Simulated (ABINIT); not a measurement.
# NbAu2 (P6/mmm) in ABINIT: equation of state

How stiff is NbAu2 in PBEsol, and what volume does it want? The cell is scaled to several volumes.

All numbers are computed with ABINIT 10.8.3 (patched build); they aren't measurements. Logs are shortened: lines on timing, memory, paths and dates and some standing lists are left out, and cuts for length are marked. The log counts tension as positive stress, the text compression.

### Step 1. Starting point

The structure is hexagonal, space group P6/mmm (No. 191). The conventional cell has a = 4.610 Å, b = 4.610 Å, c = 2.720 Å, α = 90.00°, β = 90.00°, γ = 120.00°. Around Au (site symmetry -6m2) lie 5 Au at 2.66 to 2.72 Å and 6 Nb at 2.99 Å. Nb (site symmetry 6/mmm) has 2 Nb at 2.72 Å and 12 Au at 2.99 Å as nearest neighbours.

### Step 2. Equation of state, PBEsol

Input file run.abi:

```
ndtset 7
getwfk -1
scalecart1 3*0.9795861087
scalecart2 3*0.9864848297
scalecart3 3*0.9932883884
scalecart4 3*1.0000000000
scalecart5 3*1.0066227096
scalecart6 3*1.0131594038
scalecart7 3*1.0196128224

pp_dirpath "./"
pseudos "Au.upf, Nb.upf"

acell 3*1.0
rprim
     8.7116374345     0.0000000000     0.0000000000
    -4.3558187173     7.5444993268     0.0000000000
     0.0000000000     0.0000000000     5.1400550590
ntypat 2
znucl 79 41
natom 3
typat 1 1 2
xred
     0.6666666667     0.3333333333     0.5000000000
     0.3333333333     0.6666666667     0.5000000000
     0.0000000000     0.0000000000     0.0000000000

ecut 41.0

kptopt 1
ngkpt 7 7 10
nshiftk 1
shiftk 0.0 0.0 0.0

ixc -116133

nband 31
occopt 3
tsmear 0.05 eV

nstep 100
tolvrs 1.0e-10

iomode 3
prtwf 1
prtden 0
prteig 0
prtebands 0
enunit 1
```

Potentials or basis: PseudoDojo NC SR PBEsol v0.4.1 standard.

Started as:

```
> abinit run.abi > log 2>&1
```

run.abo:

```text
.Version 10.8.3 of ABINIT
 DATASET    1 : space group P6/m m m (#191); Bravais hP (primitive hexag.)
================================================================================
 Values of the parameters that define the memory need for DATASET  1.
     intxc =       0    ionmov =       0      iscf =       7    lmnmax =       7
     lnmax =       7     mgfft =      50  mpssoang =       4    mqgrid =    3001
     natom =       3  nloc_mem =       1    nspden =       1   nspinor =       1
    nsppol =       1      nsym =      24    n1xccc =    2501    ntypat =       2
    occopt =       3   xclevel =       2
       mpw =        4011          nfft =       75000          nkpt =          48
================================================================================
================================================================================
[... 61 lines left out ...]
 DATASET    7 : space group P6/m m m (#191); Bravais hP (primitive hexag.)
================================================================================
 Values of the parameters that define the memory need for DATASET  7.
     intxc =       0    ionmov =       0      iscf =       7    lmnmax =       7
     lnmax =       7     mgfft =      54  mpssoang =       4    mqgrid =    3001
     natom =       3  nloc_mem =       1    nspden =       1   nspinor =       1
    nsppol =       1      nsym =      24    n1xccc =    2501    ntypat =       2
    occopt =       3   xclevel =       2
       mpw =        4529          nfft =       93312          nkpt =          48
================================================================================
================================================================================

--------------------------------------------------------------------------------
------------- Echo of variables that govern the present computation ------------
--------------------------------------------------------------------------------
 -outvars: echo values of preprocessed input variables --------
            acell      1.0000000000E+00  1.0000000000E+00  1.0000000000E+00 Bohr
              amu      1.96966540E+02  9.29063800E+01
             ecut      4.10000000E+01 Hartree
           enunit           1
           getwfk          -1
              ixc     -116133
           jdtset        1    2    3    4    5    6    7
         kptrlatt        7    0    0      0    7    0      0    0   10
          kptrlen1     5.03512653E+01
          kptrlen2     5.07058634E+01
          kptrlen3     5.10555701E+01
          kptrlen4     5.14005506E+01
          kptrlen5     5.17409615E+01
          kptrlen6     5.20769512E+01
          kptrlen7     5.24086605E+01
            natom           3
            nband          31
           ndtset           7
            ngfft1         50      50      30
            ngfft2         50      50      30
            ngfft3         50      50      30
[... 81 lines left out ...]
                       0.0000000000E+00  0.0000000000E+00  0.0000000000E+00
            znucl       79.00000   41.00000

================================================================================

 chkinp: Checking input parameters for consistency, jdtset=   1.

 chkinp: Checking input parameters for consistency, jdtset=   2.
[... 29 lines left out ...]
 getcut: wavevector=  0.0000  0.0000  0.0000  ngfft=  50  50  30
         ecut(hartree)=     41.000   => boxcut(ratio)=   2.03323

--- Pseudopotential description ------------------------------------------------
- pspini: atom type   1  psp file is ./Au.upf
12 -116133 3 -1 1340                          pspcod,pspxc,lmax,lloc,mmax
     nproj     2     2     2     1

- pspini: atom type   2  psp file is ./Nb.upf
12 -116133 2 -1 1660                          pspcod,pspxc,lmax,lloc,mmax
     nproj     2     2     2     0

   4.08541179E+03                                ecore*ucvol(ha*bohr**3)
--------------------------------------------------------------------------------

================================================================================

--- !BeginCycle
iteration_state: {dtset: 1, }
solver: {iscf: 7, nstep: 100, nline: 4, wfoptalg: 0, }
tolerances: {tolvrs: 1.00E-10, }
...
[... 1056 lines left out ...]
-Cartesian components of stress tensor (GPa)         [Pressure= -9.2596E+00 GPa]
- sigma(1 1)=  9.22863757E+00  sigma(3 2)=  0.00000000E+00
- sigma(2 2)=  9.22863758E+00  sigma(3 1)=  0.00000000E+00
- sigma(3 3)=  9.32163027E+00  sigma(2 1)=  6.27311426E-09

== END DATASET(S) ==============================================================
================================================================================

 -outvars: echo values of variables after computation  --------
            acell      1.0000000000E+00  1.0000000000E+00  1.0000000000E+00 Bohr
           etotal1    -3.5711318670E+02
           etotal2    -3.5711643894E+02
           etotal3    -3.5711843069E+02
           etotal4    -3.5711930564E+02
           etotal5    -3.5711919144E+02
           etotal6    -3.5711820154E+02
           etotal7    -3.5711643728E+02
            fcart1    -0.0000000000E+00 -7.2867872408E-29 -0.0000000000E+00
                      -0.0000000000E+00  7.2867872408E-29 -0.0000000000E+00
                      -0.0000000000E+00 -0.0000000000E+00 -0.0000000000E+00
            fcart2     1.2532823497E-28 -7.2358290195E-29 -0.0000000000E+00
                      -1.2532823497E-28  7.2358290195E-29 -0.0000000000E+00
                      -0.0000000000E+00 -0.0000000000E+00 -0.0000000000E+00
            fcart3     3.7340938636E-28 -2.3954223303E-28 -0.0000000000E+00
                      -4.3564428408E-28  1.5570245147E-28 -0.0000000000E+00
                       6.2234897726E-29  8.3839781563E-29 -0.0000000000E+00
            fcart4    -2.2666307130E-28  6.7811337802E-28  4.7747230315E-31
[... 52 lines left out ...]
           xangst3     2.2895297337E+00  1.3218606081E+00  1.3508722073E+00
                      -1.7520845628E-11  2.6437212161E+00  1.3508722073E+00
                       0.0000000000E+00  0.0000000000E+00  0.0000000000E+00
           xangst4     2.3049999984E+00  1.3307923696E+00  1.3599999991E+00
                      -1.7639290588E-11  2.6615847391E+00  1.3599999991E+00
                       0.0000000000E+00  0.0000000000E+00  0.0000000000E+00
           xangst5     2.3202653440E+00  1.3396058210E+00  1.3690068841E+00
                      -1.7756168816E-11  2.6792116419E+00  1.3690068841E+00
                       0.0000000000E+00  0.0000000000E+00  0.0000000000E+00
           xangst6     2.3353324242E+00  1.3483048037E+00  1.3778967882E+00
                      -1.7871323645E-11  2.6966096075E+00  1.3778967882E+00
                       0.0000000000E+00  0.0000000000E+00  0.0000000000E+00
           xangst7     2.3502075540E+00  1.3568929640E+00  1.3866734375E+00
                      -1.7985068412E-11  2.7137859279E+00  1.3866734375E+00
                       0.0000000000E+00  0.0000000000E+00  0.0000000000E+00
             xred      6.6666666667E-01  3.3333333333E-01  5.0000000000E-01
                       3.3333333333E-01  6.6666666667E-01  5.0000000000E-01
                       0.0000000000E+00  0.0000000000E+00  0.0000000000E+00
 Calculation completed.
```

It took 22 min on 1 thread of Arm Neoverse V2, shared host; peak memory 0.21 GiB.

Results:

- Equilibrium volume: 16.81 Å³/atom
- Bulk modulus at fixed shape and positions: 207 GPa
- Pressure derivative of the bulk modulus: 5.1

Energy against volume, from the lowest point:
| volume (Å³/atom) | energy (meV/atom) |
| --- | --- |
| 15.686 | 55.50 |
| 16.020 | 26.00 |
| 16.353 | 7.94 |
| 16.687 | 0.00 |
| 17.021 | 1.04 |
| 17.355 | 10.01 |
| 17.688 | 26.02 |

Caveat: pressures at fixed basis lie under the slope of the energies; the cell was scaled at fixed shape and fractional positions, which overstates the stiffness of a crystal with free parameters, most of all of layers and chains.
